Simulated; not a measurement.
# CH₇GaInN: one molecule under many settings

Aim: run CH₇GaInN under a spread of inputs, and see what each costs and gives.

The runs use an electronic-structure code, Gaussian basis; the settings change from run to run.

## 1. The molecule

The geometry comes from an earlier relaxation with PBE0-D4 in a triple-zeta def2 set; it is a stationary point, not always the lowest conformer. In takes a core potential in def2 sets; no spin-orbit term is included.

SMILES `C[NH][GaH][InH2]`, 11 atoms, charge 0, spin multiplicity 1.

Atoms are counted from 1 here; the program's logs count them from 0.

Bond lengths: C1–N2 1.441 Å, C1–H5 1.097 Å, C1–H6 1.097 Å, C1–H7 1.094 Å, N2–Ga3 1.824 Å, N2–H8 1.009 Å, Ga3–In4 2.613 Å, Ga3–H9 1.575 Å, In4–H10 1.736 Å, In4–H11 1.736 Å. Angles: N2–C1–H5 112.6°, N2–C1–H6 112.6°, N2–C1–H7 109.9°, H5–C1–H6 107.6°, H5–C1–H7 106.9°, H6–C1–H7 106.9°, C1–N2–Ga3 128.6°, C1–N2–H8 112.9°, Ga3–N2–H8 118.5°, N2–Ga3–In4 117.7°, N2–Ga3–H9 113.0°, In4–Ga3–H9 129.3°, Ga3–In4–H10 122.6°, Ga3–In4–H11 122.5°, H10–In4–H11 114.9°.

## 2. LC-wPBE/def2-TZVP

Set apart from the defaults: a grid of angular degree 11.

in.yaml reads:

```yaml
crystal:
  periodic: [false, false, false]
  atoms:
    - {symbol: C, position_ang: [-0.873544, 1.525874, -0.095270]}
    - {symbol: N, position_ang: [0.124226, 1.075371, 0.841092]}
    - {symbol: Ga, position_ang: [0.998854, -0.524533, 0.889174]}
    - {symbol: In, position_ang: [0.415580, -2.284525, -0.952707]}
    - {symbol: H, position_ang: [-0.558497, 2.418347, -0.650559]}
    - {symbol: H, position_ang: [-1.831452, 1.756264, 0.387842]}
    - {symbol: H, position_ang: [-1.070409, 0.743716, -0.835129]}
    - {symbol: H, position_ang: [0.339368, 1.763637, 1.546391]}
    - {symbol: H, position_ang: [2.024361, -0.630169, 2.080011]}
    - {symbol: H, position_ang: [1.266869, -2.373518, -2.462817]}
    - {symbol: H, position_ang: [-0.835346, -3.470474, -0.748039]}
basis:
  gaussian: {orbitals: def2-TZVP, final_grid: {core_spheres: 5, valence_spheres: 4, degree: 11}}
hamiltonian: {xc: {name: LC-wPBE}}
output: {forces: true}
```

Started as:

```sh
$ dft run in.yaml --threads 4 --pin off --events-out ev --progress --plain --max-ram 10444MiB
```

Output (excerpt; [...] marks lines left out):

```text
Functional definition: LC-wPBE
  name "LC-wPBE"
  cite "Vydrov & Scuseria, J. Chem. Phys. 125, 234109 (2006) doi:10.1063/1.2409292"
  cite "Heyd & Scuseria, J. Chem. Phys. 120, 7274 (2004) doi:10.1063/1.1668634"
  cite "Ernzerhof & Perdew, J. Chem. Phys. 109, 3313 (1998) doi:10.1063/1.476928"
  cite "Perdew, Burke & Ernzerhof, Phys. Rev. Lett. 77, 3865 (1996) doi:10.1103/PhysRevLett.77.3865"
  parent pbe
[...]
1399 factors; their error is unknown
495 factors; integrals over basis functions are off by at most 1.7e-5 eV
[...]
mean field -60186.39526231 eV, -2211.8092300858 hartree, gradient 4.4e-5 eV, S^2 0.000000; 0 other end points of the search recorded, 0 dependent functions left out
[...]
reference -60186.39526232 eV, -2211.8092300862 hartree; 36, 36 occupied and 166, 166 virtual orbitals, 1399 factors
Total energy: -60186.39526232 eV, -2211.8092300862 hartree
Atom 0 at    -0.873544     1.525874    -0.095270 Å, force    -0.041276     0.078758     0.001779 eV/Å
Atom 1 at     0.124226     1.075371     0.841092 Å, force     0.093108    -0.142515     0.021732 eV/Å
Atom 2 at     0.998854    -0.524533     0.889174 Å, force    -0.034059     0.084751     0.013875 eV/Å
Atom 3 at     0.415580    -2.284525    -0.952707 Å, force     0.047432    -0.095600    -0.003098 eV/Å
Atom 4 at    -0.558497     2.418347    -0.650559 Å, force    -0.014418    -0.069707     0.032494 eV/Å
Atom 5 at    -1.831452     1.756264     0.387842 Å, force     0.064981    -0.027514    -0.033094 eV/Å
Atom 6 at    -1.070409     0.743716    -0.835129 Å, force    -0.028983     0.041799    -0.008916 eV/Å
Atom 7 at     0.339368     1.763637     1.546391 Å, force     0.029396    -0.065562    -0.006518 eV/Å
Atom 8 at     2.024361    -0.630169     2.080011 Å, force    -0.159386     0.004136    -0.193230 eV/Å
Atom 9 at     1.266869    -2.373518    -2.462817 Å, force    -0.113686     0.025112     0.197859 eV/Å
Atom 10 at    -0.835346    -3.470474    -0.748039 Å, force     0.156891     0.166341    -0.022883 eV/Å
Dipole moment:    -0.059642     0.228851     0.073078 e Å
```

Wall time 2.6 s (4 threads of Arm Neoverse V1, shared host).

Largest force 0.251 eV/Å, dipole 1.19 D.

## 3. BHLYP/x2c-TZVPPall

This run has charge +1, multiplicity 2, finite nuclei, D3(BJ) with three-body dispersion.

in.yaml: that of step 2 with these lines changed.

```diff
@@ -15,4 +15,6 @@
 basis:
-  gaussian: {orbitals: def2-TZVP, final_grid: {core_spheres: 5, valence_spheres: 4, degree: 11}}
-hamiltonian: {xc: {name: LC-wPBE}}
+  gaussian: {orbitals: x2c-TZVPPall, nuclear_model: gaussian}
+total_charge: 1
+magnetization: {spin_polarized: true, initial_magnetization: 1}
+hamiltonian: {xc: {name: BHLYP}, dispersion: d3bjatm}
 output: {forces: true}
```

The command is unchanged.

Output (excerpt; [...] marks lines left out):

```text
Functional definition: BHLYP
  name "BHLYP"
  cite "Becke, J. Chem. Phys. 98, 1372 (1993) doi:10.1063/1.464304"
  cite "Becke, Phys. Rev. A 38, 3098 (1988) doi:10.1103/PhysRevA.38.3098"
  cite "Lee, Yang & Parr, Phys. Rev. B 37, 785 (1988) doi:10.1103/PhysRevB.37.785"
[...]
1983 factors; their error is unknown
[...]
mean field -215555.23593304 eV, -7921.5088119526 hartree, gradient 2.9e-6 eV, S^2 0.756783; 6 other end points of the search recorded, 0 dependent functions left out
[...]
reference -215555.23614815 eV, -7921.5088198579 hartree; 50, 49 occupied and 218, 219 virtual orbitals, 1983 factors
Total energy: -215555.56449979 eV, -7921.5208865579 hartree
Relativity: scalar
Atom 0 at    -0.873544     1.525874    -0.095270 Å, force    -0.184209    -0.719273    -0.677466 eV/Å
Atom 1 at     0.124226     1.075371     0.841092 Å, force    -1.995308     3.358247    -0.300348 eV/Å
Atom 2 at     0.998854    -0.524533     0.889174 Å, force     1.916676    -3.509232     0.104602 eV/Å
Atom 3 at     0.415580    -2.284525    -0.952707 Å, force    -0.192723    -0.590198    -0.613656 eV/Å
Atom 4 at    -0.558497     2.418347    -0.650559 Å, force     0.115162    -0.087336     0.497991 eV/Å
Atom 5 at    -1.831452     1.756264     0.387842 Å, force     0.462706     0.094740     0.213384 eV/Å
Atom 6 at    -1.070409     0.743716    -0.835129 Å, force     0.177638     0.262413     0.382544 eV/Å
Atom 7 at     0.339368     1.763637     1.546391 Å, force    -0.068037     0.294899     0.105322 eV/Å
Atom 8 at     2.024361    -0.630169     2.080011 Å, force    -0.382645     0.403278    -0.211819 eV/Å
Atom 9 at     1.266869    -2.373518    -2.462817 Å, force    -0.012371     0.200432     0.321296 eV/Å
Atom 10 at    -0.835346    -3.470474    -0.748039 Å, force     0.163110     0.292028     0.178150 eV/Å
Dipole moment:    -0.408821     1.692829     0.581866 e Å
```

Wall time 75 s (4 threads of Arm Neoverse V1, shared host); peak memory 2.2 GiB.

Largest force 4.000 eV/Å, ⟨S²⟩ 0.757.

## 4. B3LYP/ANO-RCC-VTZP

Options: charge +1, multiplicity 2.

in.yaml: that of step 3 with these lines changed.

```diff
@@ -15,6 +15,6 @@
 basis:
-  gaussian: {orbitals: x2c-TZVPPall, nuclear_model: gaussian}
+  gaussian: {orbitals: ANO-RCC-VTZP}
 total_charge: 1
 magnetization: {spin_polarized: true, initial_magnetization: 1}
-hamiltonian: {xc: {name: BHLYP}, dispersion: d3bjatm}
+hamiltonian: {xc: {name: B3LYP}}
 output: {forces: true}
```

The command is unchanged.

Output (excerpt; [...] marks lines left out):

```text
Functional definition: B3LYP
  name "B3LYP"
  cite "Stephens, Devlin, Chabalowski & Frisch, J. Phys. Chem. 98, 11623 (1994) doi:10.1021/j100096a001"
  cite "Becke, Phys. Rev. A 38, 3098 (1988) doi:10.1103/PhysRevA.38.3098"
  cite "Lee, Yang & Parr, Phys. Rev. B 37, 785 (1988) doi:10.1103/PhysRevB.37.785"
  cite "Vosko, Wilk & Nusair, Can. J. Phys. 58, 1200 (1980) doi:10.1139/p80-159"
[...]
2114 factors; their error is unknown
[...]
mean field -215562.44974255 eV, -7921.7739145626 hartree, gradient 2.3e-5 eV, S^2 0.766785; 6 other end points of the search recorded, 0 dependent functions left out
[...]
reference -215562.45013553 eV, -7921.7739290043 hartree; 50, 49 occupied and 219, 220 virtual orbitals, 2114 factors
Total energy: -215562.45013553 eV, -7921.7739290043 hartree
Relativity: scalar
Atom 0 at    -0.873544     1.525874    -0.095270 Å, force    -0.061120    -0.468852    -0.524001 eV/Å
Atom 1 at     0.124226     1.075371     0.841092 Å, force    -0.706193     1.636373    -0.761313 eV/Å
Atom 2 at     0.998854    -0.524533     0.889174 Å, force     1.079523    -1.171324     0.788006 eV/Å
Atom 3 at     0.415580    -2.284525    -0.952707 Å, force    -0.576834    -1.070762    -0.599350 eV/Å
Atom 4 at    -0.558497     2.418347    -0.650559 Å, force     0.079210     0.146078     0.265858 eV/Å
Atom 5 at    -1.831452     1.756264     0.387842 Å, force     0.145528     0.100048     0.128138 eV/Å
Atom 6 at    -1.070409     0.743716    -0.835129 Å, force     0.041504     0.120749     0.125825 eV/Å
Atom 7 at     0.339368     1.763637     1.546391 Å, force    -0.306836     0.059253     0.593564 eV/Å
Atom 8 at     2.024361    -0.630169     2.080011 Å, force    -0.003288     0.070621    -0.393431 eV/Å
Atom 9 at     1.266869    -2.373518    -2.462817 Å, force     0.227317     0.348346     0.150309 eV/Å
Atom 10 at    -0.835346    -3.470474    -0.748039 Å, force     0.081189     0.229471     0.226395 eV/Å
Dipole moment:    -0.190011     1.016213     0.307844 e Å
```

Run time: 83 s. Hardware: 4 threads of Arm Neoverse V1, shared host; peak memory 2 GiB.

Largest force 1.938 eV/Å, ⟨S²⟩ 0.767.

## 5. BHLYP/def2-TZVPD

This run has atoms shaken by 0.03 Å, D3(BJ) dispersion, high accuracy.

in.yaml reads:

```yaml
crystal:
  periodic: [false, false, false]
  atoms:
    - {symbol: C, position_ang: [-0.887605, 1.589047, -0.064188]}
    - {symbol: N, position_ang: [0.089150, 1.115716, 0.827603]}
    - {symbol: Ga, position_ang: [0.944860, -0.581132, 0.848039]}
    - {symbol: In, position_ang: [0.407194, -2.275110, -0.943358]}
    - {symbol: H, position_ang: [-0.516206, 2.386138, -0.659629]}
    - {symbol: H, position_ang: [-1.849248, 1.713262, 0.381972]}
    - {symbol: H, position_ang: [-1.077904, 0.698172, -0.803306]}
    - {symbol: H, position_ang: [0.360631, 1.751192, 1.526766]}
    - {symbol: H, position_ang: [2.105962, -0.649651, 2.068394]}
    - {symbol: H, position_ang: [1.260755, -2.409961, -2.435399]}
    - {symbol: H, position_ang: [-0.798029, -3.458812, -0.759189]}
basis:
  gaussian: {orbitals: def2-TZVPD}
hamiltonian: {xc: {name: BHLYP}, dispersion: d3bj}
accuracy: high
output: {forces: true}
```

Launched as before.

Output (excerpt; [...] marks lines left out):

```text
Functional definition: BHLYP
  name "BHLYP"
  cite "Becke, J. Chem. Phys. 98, 1372 (1993) doi:10.1063/1.464304"
  cite "Becke, Phys. Rev. A 38, 3098 (1988) doi:10.1103/PhysRevA.38.3098"
  cite "Lee, Yang & Parr, Phys. Rev. B 37, 785 (1988) doi:10.1103/PhysRevB.37.785"
[...]
4304 factors; integrals over basis functions are off by at most 4.5e-9 eV
[...]
mean field -60188.90285773 eV, -2211.9013825179 hartree, gradient 1.0e-8 eV, S^2 0.000000; 0 other end points of the search recorded, 0 dependent functions left out
[...]
reference -60188.90289399 eV, -2211.9013838504 hartree; 36, 36 occupied and 211, 211 virtual orbitals, 4304 factors
Total energy: -60189.23288824 eV, -2211.9135109156 hartree
Atom 0 at    -0.887605     1.589047    -0.064188 Å, force    -0.344217    -3.328252    -2.004172 eV/Å
Atom 1 at     0.089150     1.115716     0.827603 Å, force     1.423485    -2.250627     0.576677 eV/Å
Atom 2 at     0.944860    -0.581132     0.848039 Å, force     0.488491     1.912754     1.369341 eV/Å
Atom 3 at     0.407194    -2.275110    -0.943358 Å, force     0.026588    -0.315162    -0.524950 eV/Å
Atom 4 at    -0.516206     2.386138    -0.659629 Å, force    -0.296978     0.956821    -0.371753 eV/Å
Atom 5 at    -1.849248     1.713262     0.381972 Å, force    -0.529531     0.804513     0.239632 eV/Å
Atom 6 at    -1.077904     0.698172    -0.803306 Å, force     0.221910     1.778596     0.973282 eV/Å
Atom 7 at     0.360631     1.751192     1.526766 Å, force     0.191763     0.628334     0.609019 eV/Å
Atom 8 at     2.105962    -0.649651     2.068394 Å, force    -0.929489     0.027383    -0.883601 eV/Å
Atom 9 at     1.260755    -2.409961    -2.435399 Å, force     0.067802     0.062857    -0.050051 eV/Å
Atom 10 at    -0.798029    -3.458812    -0.759189 Å, force    -0.319825    -0.277217     0.066575 eV/Å
Dipole moment:    -0.077967     0.119898     0.025401 e Å
```

Wall time 26 s (4 threads of Arm Neoverse V1, shared host); peak memory 1.9 GiB.

Largest force 3.900 eV/Å, dipole 0.70 D.

(Part 1 of 2 ends here.)
